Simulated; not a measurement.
**SiGeH₄ (triplet): one geometry, many settings**

What do other methods and options give for SiGeH₄ (triplet) at this geometry, and how long do they take?

The runs use an electronic-structure code, Gaussian basis; the settings change from run to run.

10 further runs of the same task are left out: 3 that didn't finish, 7 set aside as unsound or not needed.

## 1. The system

The geometry is a PBE0/def2-TZVP stationary point (not a proven minimum) of the parent state, kept for this charge and spin. No spin-orbit coupling is included. The filled d shell of Ge may be among the frozen orbitals whatever the setting's name suggests; the logs give the count.

6 atoms, charge 0, spin multiplicity 3.

Atoms are counted from 1 here; the program's logs count them from 0.

Bond lengths: Si1–Ge2 2.430 Å, Si1–H3 1.526 Å, Ge2–H4 1.541 Å, Ge2–H5 1.545 Å, Ge2–H6 1.544 Å. Angles: Ge2–Si1–H3 88.8°, Si1–Ge2–H4 114.3°, Si1–Ge2–H5 109.5°, Si1–Ge2–H6 110.7°, H4–Ge2–H5 107.4°, H4–Ge2–H6 107.5°, H5–Ge2–H6 107.0°.

## 2. CCSD(T)/STO-3G

Input file in.yaml:

```yaml
crystal:
  periodic: [false, false, false]
  atoms:
    - {symbol: Si, position_ang: [-0.000654, -0.093078, 1.769086]}
    - {symbol: Ge, position_ang: [-0.000135, 0.013219, -0.658153]}
    - {symbol: H, position_ang: [0.002033, 1.432640, 1.804104]}
    - {symbol: H, position_ang: [-0.031486, -1.361054, -1.353967]}
    - {symbol: H, position_ang: [1.269853, 0.747832, -1.142672]}
    - {symbol: H, position_ang: [-1.212415, 0.821483, -1.170072]}
basis:
  gaussian: {orbitals: STO-3G}
magnetization: {spin_polarized: true, initial_magnetization: 2}
hamiltonian: {xc: {name: PBE0}}
correlation: {method: ccsd_t, electrons: valence, diis_vectors: 4}
accuracy: high
scf: {lower_state_search: off}
```

Command:

```console
> dft run in.yaml --threads 1 --pin off --events-out ev --progress --plain --max-ram 2393MiB
```

Standard output:

```text
Functional definition: PBE0
  name "PBE0"
  cite "Adamo & Barone, J. Chem. Phys. 110, 6158 (1999) doi:10.1063/1.478522"
  cite "Perdew, Burke & Ernzerhof, Phys. Rev. Lett. 77, 3865 (1996) doi:10.1103/PhysRevLett.77.3865"
  parent pbe
  parameter a = 0.25
  parameter kappa = 0.804
  parameter beta = 0.06672455060314922
  exchange = (1 - a)*pbe_x(kappa = kappa, mu = beta*pi^2/3) + a*exact_x
  correlation = pbe_c(beta = beta)
these checks for a lower state are left out or cut short: stability, starts, cluster_reference, orbital_swaps, neighbouring_geometries, increment
477 factors; integrals over basis functions are off by at most 2.8e-9 eV
mean field evaluation 1: about -63684.7680 eV, gradient 4.7e1 eV
mean field evaluation 2: about -63684.7408 eV, gradient 4.7e1 eV
mean field evaluation 4: about -63704.3206 eV, gradient 9.4e0 eV
mean field evaluation 8: about -63705.0136 eV, gradient 1.0e-1 eV
mean field evaluation 16: about -63705.0130 eV, gradient 6.5e-5 eV
mean field -63705.01301095 eV, -2341.1160473437 hartree, gradient 2.6e-8 eV, S^2 2.001752; 0 other end points of the search recorded, 0 dependent functions left out
14 core orbitals not correlated: weight in the atoms' cores, before any rotation towards them, 0.999 or more for the frozen orbitals, at most 0.000 for the correlated occupied ones
reference -63662.39825521 eV, -2339.5499839556 hartree; 12, 10 occupied and 5, 7 virtual orbitals, 477 factors
second order -1.81806886 eV of doubles, -0.50465650 eV of singles
cycle   1  -2.76035607 eV  change   -4.5e-1 eV  update   7.2e-2
cycle   2  -3.04451415 eV  change   -2.8e-1 eV  update   3.3e-2
cycle   3  -3.13602462 eV  change   -9.2e-2 eV  update   1.3e-2
cycle   4  -3.14388684 eV  change   -7.9e-3 eV  update   5.1e-3
cycle   5  -3.14683197 eV  change   -2.9e-3 eV  update   2.2e-3
cycle   6  -3.14660592 eV  change    2.3e-4 eV  update   9.5e-4
cycle   7  -3.14674998 eV  change   -1.4e-4 eV  update   4.9e-4
cycle   8  -3.14684633 eV  change   -9.6e-5 eV  update   2.1e-4
cycle   9  -3.14700012 eV  change   -1.5e-4 eV  update   8.4e-5
cycle  10  -3.14709445 eV  change   -9.4e-5 eV  update   3.9e-5
cycle  11  -3.14713136 eV  change   -3.7e-5 eV  update   1.8e-5
cycle  12  -3.14714686 eV  change   -1.6e-5 eV  update   9.5e-6
cycle  13  -3.14715176 eV  change   -4.9e-6 eV  update   5.3e-6
cycle  14  -3.14715353 eV  change   -1.8e-6 eV  update   3.1e-6
cycle  15  -3.14715394 eV  change   -4.1e-7 eV  update   1.8e-6
cycle  16  -3.14715434 eV  change   -4.0e-7 eV  update   9.3e-7
cycle  17  -3.14715451 eV  change   -1.7e-7 eV  update   4.9e-7
cycle  18  -3.14715456 eV  change   -4.3e-8 eV  update   2.6e-7
cycle  19  -3.14715456 eV  change   -6.4e-9 eV  update   1.3e-7
cycle  20  -3.14715459 eV  change   -2.2e-8 eV  update   7.6e-8
cycle  21  -3.14715460 eV  change   -1.6e-8 eV  update   4.7e-8
cycle  22  -3.14715460 eV  change    5.9e-9 eV  update   3.0e-8
cycle  23  -3.14715436 eV  change    2.4e-7 eV  update   8.2e-8
cycle  24  -3.14715426 eV  change    9.7e-8 eV  update   3.2e-8
cycle  25  -3.14715425 eV  change    9.6e-9 eV  update   1.0e-8
cycle  26  -3.14715425 eV  change   -2.7e-9 eV  update   4.5e-9
cycle  27  -3.14715426 eV  change   -4.0e-9 eV  update   2.3e-9
cycle  28  -3.14715426 eV  change  -8.5e-10 eV  update  9.2e-10
perturbative correction -0.03190758 eV, -0.0011725818 hartree
Total energy: -63665.57731705 eV, -2339.6668123233 hartree
Checks for a lower state left out: stability, starts, cluster_reference, orbital_swaps, neighbouring_geometries, increment
```

It took 2.8 s on 1 thread of Intel Xeon Platinum 8259CL at 2.50GHz, shared host.

From the report: ⟨S²⟩ of the determinant 2.002 (pure triplet: 2.00); correlation -3.1791 eV; T1 0.027; largest double amplitude 0.05. The orbitals are Kohn-Sham ones, so correlation energy and T1 don't compare with those on Hartree-Fock orbitals.

## 3. MRCISD+Q(relaxed)(4,5)/STO-3G

in.yaml, as its differences from that of step 2:

```diff
@@ -11,6 +11,5 @@
   gaussian: {orbitals: STO-3G}
-magnetization: {spin_polarized: true, initial_magnetization: 2}
-hamiltonian: {xc: {name: PBE0}}
-correlation: {method: ccsd_t, electrons: valence, diis_vectors: 4}
+magnetization: {spin_polarized: false, initial_magnetization: 2}
+correlation: {method: fic_mrcisd_q_relaxed, electrons: all, active_space: {window: {electrons: 4, orbitals: 5}, states: [{multiplicity: 3, weights: [0.5, 1, 1]}, {multiplicity: 5, weights: [1]}], root: 1}}
 accuracy: high
-scf: {lower_state_search: off}
+scf: {lower_state_search: light}
```

The command is unchanged.

Standard output:

```text
Functional definition: HF
  name "HF"
  cite "Fock, Z. Phys. 61, 126 (1930) doi:10.1007/BF01340294"
  parent pbe
  exchange = exact_x
  correlation = 0
477 factors; integrals over basis functions are off by at most 2.8e-9 eV
mean field evaluation 1: about -63662.2584 eV, gradient 7.4e0 eV
mean field evaluation 2: about -63662.2769 eV, gradient 7.3e0 eV
mean field evaluation 4: about -63663.1663 eV, gradient 9.0e-1 eV
mean field evaluation 8: about -63663.1911 eV, gradient 7.8e-6 eV
mean field -63663.19106249 eV, -2339.5791190855 hartree, gradient 2.5e-8 eV, S^2 2.000000; 0 other end points of the search recorded, 0 dependent functions left out
reference -63663.19106249 eV, -2339.5791190855 hartree; 26, 24 occupied and 5, 7 virtual orbitals, 477 factors
state -63663.50572715 eV, -2339.5906827987 hartree
state -63660.02186306 eV, -2339.4626531550 hartree
state -63657.35783368 eV, -2339.3647518810 hartree
contracted CI cycle   1: correlation 0.00000000 eV, 0.0000000000 hartree, residual 9.75e0 eV
contracted CI cycle   2: correlation -2.03590102 eV, -0.0748179824 hartree, residual 2.78e0 eV
contracted CI cycle   3: correlation -2.13984594 eV, -0.0786378879 hartree, residual 6.50e-1 eV
contracted CI cycle   4: correlation -2.14681815 eV, -0.0788941120 hartree, residual 2.10e-1 eV
contracted CI cycle   5: correlation -2.14760172 eV, -0.0789229076 hartree, residual 6.95e-2 eV
contracted CI cycle   6: correlation -2.14767006 eV, -0.0789254188 hartree, residual 1.81e-2 eV
contracted CI cycle   7: correlation -2.14767492 eV, -0.0789255976 hartree, residual 6.18e-3 eV
contracted CI cycle   8: correlation -2.14767549 eV, -0.0789256184 hartree, residual 1.99e-3 eV
contracted CI cycle   9: correlation -2.14767554 eV, -0.0789256204 hartree, residual 5.88e-4 eV
contracted CI cycle  10: correlation -2.14767555 eV, -0.0789256206 hartree, residual 1.88e-4 eV
contracted CI cycle  11: correlation -2.14767555 eV, -0.0789256206 hartree, residual 5.91e-5 eV
contracted CI cycle  12: correlation -2.14767555 eV, -0.0789256206 hartree, residual 1.94e-5 eV
state -63663.50572715 eV, -2339.5906827987 hartree; corrected -63665.78771303 eV, -2339.6745442328 hartree
contracted CI cycle   1: correlation 0.00000000 eV, 0.0000000000 hartree, residual 9.70e0 eV
contracted CI cycle   2: correlation -2.17827259 eV, -0.0800500413 hartree, residual 2.80e0 eV
contracted CI cycle   3: correlation -2.29717805 eV, -0.0844197363 hartree, residual 8.64e-1 eV
contracted CI cycle   4: correlation -2.41663683 eV, -0.0888097653 hartree, residual 4.44e0 eV
contracted CI cycle   5: correlation -2.29304955 eV, -0.0842680166 hartree, residual 5.72e-1 eV
contracted CI cycle   6: correlation -2.29941221 eV, -0.0845018402 hartree, residual 2.50e-1 eV
contracted CI cycle   7: correlation -2.30048422 eV, -0.0845412357 hartree, residual 9.75e-2 eV
contracted CI cycle   8: correlation -2.30067047 eV, -0.0845480801 hartree, residual 4.44e-2 eV
contracted CI cycle   9: correlation -2.30078245 eV, -0.0845521955 hartree, residual 8.16e-2 eV
contracted CI cycle  10: correlation -2.30067236 eV, -0.0845481497 hartree, residual 2.65e-2 eV
contracted CI cycle  11: correlation -2.30068284 eV, -0.0845485349 hartree, residual 8.19e-3 eV
contracted CI cycle  12: correlation -2.30068424 eV, -0.0845485865 hartree, residual 3.52e-3 eV
contracted CI cycle  13: correlation -2.30068450 eV, -0.0845485961 hartree, residual 1.51e-3 eV
contracted CI cycle  14: correlation -2.30068467 eV, -0.0845486022 hartree, residual 3.52e-3 eV
contracted CI cycle  15: correlation -2.30068451 eV, -0.0845485962 hartree, residual 1.14e-3 eV
contracted CI cycle  16: correlation -2.30068453 eV, -0.0845485970 hartree, residual 4.23e-4 eV
contracted CI cycle  17: correlation -2.30068453 eV, -0.0845485971 hartree, residual 1.39e-4 eV
contracted CI cycle  18: correlation -2.30068453 eV, -0.0845485971 hartree, residual 4.71e-5 eV
contracted CI cycle  19: correlation -2.30068453 eV, -0.0845485971 hartree, residual 1.82e-4 eV
contracted CI cycle  20: correlation -2.30068453 eV, -0.0845485971 hartree, residual 2.94e-5 eV
state -63660.02186306 eV, -2339.4626531550 hartree; corrected -63662.51047141 eV, -2339.5541078250 hartree
contracted CI cycle   1: correlation -0.00000000 eV, -0.0000000000 hartree, residual 9.58e0 eV
contracted CI cycle   2: correlation -2.03635624 eV, -0.0748347116 hartree, residual 2.69e0 eV
contracted CI cycle   3: correlation -2.13445670 eV, -0.0784398369 hartree, residual 6.68e-1 eV
contracted CI cycle   4: correlation -2.14139793 eV, -0.0786949226 hartree, residual 2.29e-1 eV
contracted CI cycle   5: correlation -2.14232252 eV, -0.0787289004 hartree, residual 8.81e-2 eV
contracted CI cycle   6: correlation -2.14246347 eV, -0.0787340802 hartree, residual 4.68e-2 eV
contracted CI cycle   7: correlation -2.14237984 eV, -0.0787310069 hartree, residual 6.19e-2 eV
contracted CI cycle   8: correlation -2.14237886 eV, -0.0787309710 hartree, residual 5.77e-2 eV
contracted CI cycle   9: correlation -2.14242835 eV, -0.0787327898 hartree, residual 4.64e-2 eV
contracted CI cycle  10: correlation -2.14245604 eV, -0.0787338072 hartree, residual 1.60e-2 eV
contracted CI cycle  11: correlation -2.14246029 eV, -0.0787339635 hartree, residual 5.97e-3 eV
contracted CI cycle  12: correlation -2.14246106 eV, -0.0787339916 hartree, residual 3.20e-3 eV
contracted CI cycle  13: correlation -2.14246125 eV, -0.0787339988 hartree, residual 1.49e-3 eV
contracted CI cycle  14: correlation -2.14246130 eV, -0.0787340004 hartree, residual 8.42e-4 eV
contracted CI cycle  15: correlation -2.14246124 eV, -0.0787339985 hartree, residual 2.70e-3 eV
contracted CI cycle  16: correlation -2.14246129 eV, -0.0787340002 hartree, residual 4.55e-4 eV
contracted CI cycle  17: correlation -2.14246129 eV, -0.0787340001 hartree, residual 1.17e-3 eV
contracted CI cycle  18: correlation -2.14246129 eV, -0.0787340002 hartree, residual 9.06e-4 eV
contracted CI cycle  19: correlation -2.14246129 eV, -0.0787340004 hartree, residual 1.24e-4 eV
contracted CI cycle  20: correlation -2.14246129 eV, -0.0787340004 hartree, residual 5.20e-5 eV
state -63657.35783368 eV, -2339.3647518810 hartree; corrected -63659.64656747 eV, -2339.4488612963 hartree
state -63654.91347895 eV, -2339.2749235013 hartree
contracted CI cycle   1: correlation -0.00000000 eV, -0.0000000000 hartree, residual 9.35e0 eV
contracted CI cycle   2: correlation -2.12021075 eV, -0.0779163079 hartree, residual 2.73e0 eV
contracted CI cycle   3: correlation -2.22998924 eV, -0.0819505931 hartree, residual 8.84e-1 eV
contracted CI cycle   4: correlation -2.24388843 eV, -0.0824613787 hartree, residual 3.71e-1 eV
contracted CI cycle   5: correlation -2.24669515 eV, -0.0825645240 hartree, residual 1.62e-1 eV
contracted CI cycle   6: correlation -2.24713789 eV, -0.0825807942 hartree, residual 6.83e-2 eV
contracted CI cycle   7: correlation -2.24722574 eV, -0.0825840227 hartree, residual 2.65e-2 eV
contracted CI cycle   8: correlation -2.24723769 eV, -0.0825844619 hartree, residual 1.04e-2 eV
contracted CI cycle   9: correlation -2.24724008 eV, -0.0825845495 hartree, residual 4.90e-3 eV
contracted CI cycle  10: correlation -2.24724043 eV, -0.0825845625 hartree, residual 1.84e-3 eV
contracted CI cycle  11: correlation -2.24724049 eV, -0.0825845647 hartree, residual 7.68e-4 eV
contracted CI cycle  12: correlation -2.24724050 eV, -0.0825845650 hartree, residual 3.00e-4 eV
contracted CI cycle  13: correlation -2.24724050 eV, -0.0825845651 hartree, residual 1.47e-4 eV
contracted CI cycle  14: correlation -2.24724050 eV, -0.0825845651 hartree, residual 5.95e-5 eV
contracted CI cycle  15: correlation -2.24724050 eV, -0.0825845651 hartree, residual 2.08e-5 eV
contracted CI cycle  16: correlation -2.24724050 eV, -0.0825845651 hartree, residual 8.80e-6 eV
state -63654.91347895 eV, -2339.2749235013 hartree; corrected -63657.34712230 eV, -2339.3643582450 hartree
Total energy: -63662.51047141 eV, -2339.5541078250 hartree
```

Run time: 4.3 s. Hardware: 1 thread of Intel Xeon Platinum 8259CL at 2.50GHz, shared host.

From the report: 100 determinants; active occupations (of the averaged states) 1.42, 1.24, 0.77, 0.56, 0.01.

(Continued in part 2 of 2.)
